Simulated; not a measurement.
Program: an electronic-structure code.

Input file:

```yaml
accuracy: low
crystal:
  lattice:
    - [-10.0, 0.0, 0.0]
    - [0.0, -8.73, 0.0]
    - [0.0, 0.0, 8.201]
  atoms:
    - { symbol: Si, position: [0.50676043, 0.31786123, 0.5479335] }
    - { symbol: Si, position: [0.51721162, 0.71321578, 0.06272491] }
    - { symbol: Si, position: [0.56196063, 0.36676651, 0.93322122] }
    - { symbol: Si, position: [0.45335483, 0.65940427, 0.43057274] }
    - { symbol: O, position: [0.51045228, 0.67565023, 0.24872597] }
    - { symbol: O, position: [0.54856382, 0.37725599, 0.7254799] }
    - { symbol: O, position: [0.45985381, 0.46791188, 0.45402243] }
    - { symbol: O, position: [0.58914871, 0.54883579, -0.00910132] }
    - { symbol: O, position: [0.62074111, 0.2418144, 0.44493178] }
    - { symbol: O, position: [0.36196794, 0.7192589, 1.02210701] }
    - { symbol: O, position: [0.42056326, 0.28712517, 0.00167932] }
    - { symbol: O, position: [0.5397417, 0.73217339, 0.57274699] }
    - { symbol: Si, position: [0.19795388, 0.82422468, 0.55669245] }
    - { symbol: Si, position: [0.29855072, 0.18201357, 0.03038] }
    - { symbol: Si, position: [0.26385203, 0.84903864, 0.9453336] }
    - { symbol: Si, position: [0.24077121, 0.16731355, 0.42188745] }
    - { symbol: O, position: [0.24314043, 0.1745708, 0.22192794] }
    - { symbol: O, position: [0.25387244, 0.78642834, 0.75170342] }
    - { symbol: O, position: [0.20282564, -0.00134621, 0.50001111] }
    - { symbol: O, position: [0.32800132, 0.01857299, -0.04700854] }
    - { symbol: O, position: [0.30716583, 0.74477161, 0.43218727] }
    - { symbol: O, position: [0.18696156, 0.27457074, 0.91687152] }
    - { symbol: O, position: [0.11916962, 0.84023164, 0.05582716] }
    - { symbol: O, position: [0.3665378, 0.20075111, 0.53842097] }
    - { symbol: Si, position: [0.97085673, 0.33029671, 0.57093558] }
    - { symbol: Si, position: [0.00995574, 0.6751533, 0.06189353] }
    - { symbol: Si, position: [0.03349337, 0.35489906, 0.93502445] }
    - { symbol: Si, position: [0.936342, 0.65958127, 0.43058063] }
    - { symbol: O, position: [-0.00064097, 0.61402928, 0.24330361] }
    - { symbol: O, position: [-0.05196023, 0.32761509, 0.76009519] }
    - { symbol: O, position: [0.9319508, 0.48241574, 0.47150363] }
    - { symbol: O, position: [0.04598634, 0.53590105, -0.06146203] }
    - { symbol: O, position: [0.12558296, 0.28082415, 0.50778585] }
    - { symbol: O, position: [0.85690045, 0.71916694, 1.05643317] }
    - { symbol: O, position: [0.94824767, 0.26328571, 0.06645899] }
    - { symbol: O, position: [0.04555112, 0.78428942, 0.49902354] }
    - { symbol: Si, position: [0.68435106, 0.79928578, 0.58675723] }
    - { symbol: Si, position: [0.80906372, 0.16239313, 0.06148871] }
    - { symbol: Si, position: [0.75771526, 0.83279247, 0.96392876] }
    - { symbol: Si, position: [0.7446411, 0.12104507, 0.43417271] }
    - { symbol: O, position: [0.76866586, 0.1053649, 0.24011588] }
    - { symbol: O, position: [0.74138574, 0.78006747, 0.77247368] }
    - { symbol: O, position: [0.70637473, -0.02559181, 0.5404007] }
    - { symbol: O, position: [0.84411223, -0.00683672, -0.04042721] }
    - { symbol: O, position: [0.7763769, 0.68923427, 0.48739449] }
    - { symbol: O, position: [0.69803002, 0.27570323, 0.97422711] }
    - { symbol: O, position: [0.61324004, 0.86762584, 0.04879291] }
    - { symbol: O, position: [0.86757804, 0.18799403, 0.51619754] }
    - { symbol: Ga, position: [0.52496571, 0.02515903, 0.75905914], spin: 1.0 }
magnetization:
  spin_polarized: true
basis:
  ecutwfc: 420.0
kpoints:
  mp_grid: { grid: [1, 1, 1] }
hamiltonian:
  xc: pbesol
  pseudopotentials: { kind: paw, paw: { folder: soft_1 } }
scf:
  occupations: { method: fermi_dirac, width: 0.02 }
  lower_state_search: "off"
  max_iter: 60
md:
  timestep: -0.5
  n_steps: 25
  ensemble: nve
  temperature: 1680.0
  initial_velocities: maxwell_boltzmann
  seed: 153688
```

Launched with:

```bash
$ dft run input.yaml --threads 4 --pin off --max-ram 10240MiB --backend cpu --events-out ev --progress --plain --runs-dir out
```

Problem. What does the program answer?

Solution. The program refused the input.

```
Error: invalid value for `md.timestep`: must be finite and > 0; got -0.5 fs
```

The PBEsol dynamics run behind this (49 atoms in its input) lasted 0.02 s of wall time on 4 threads of Arm Neoverse V2. The host was shared, and the program was a development build.
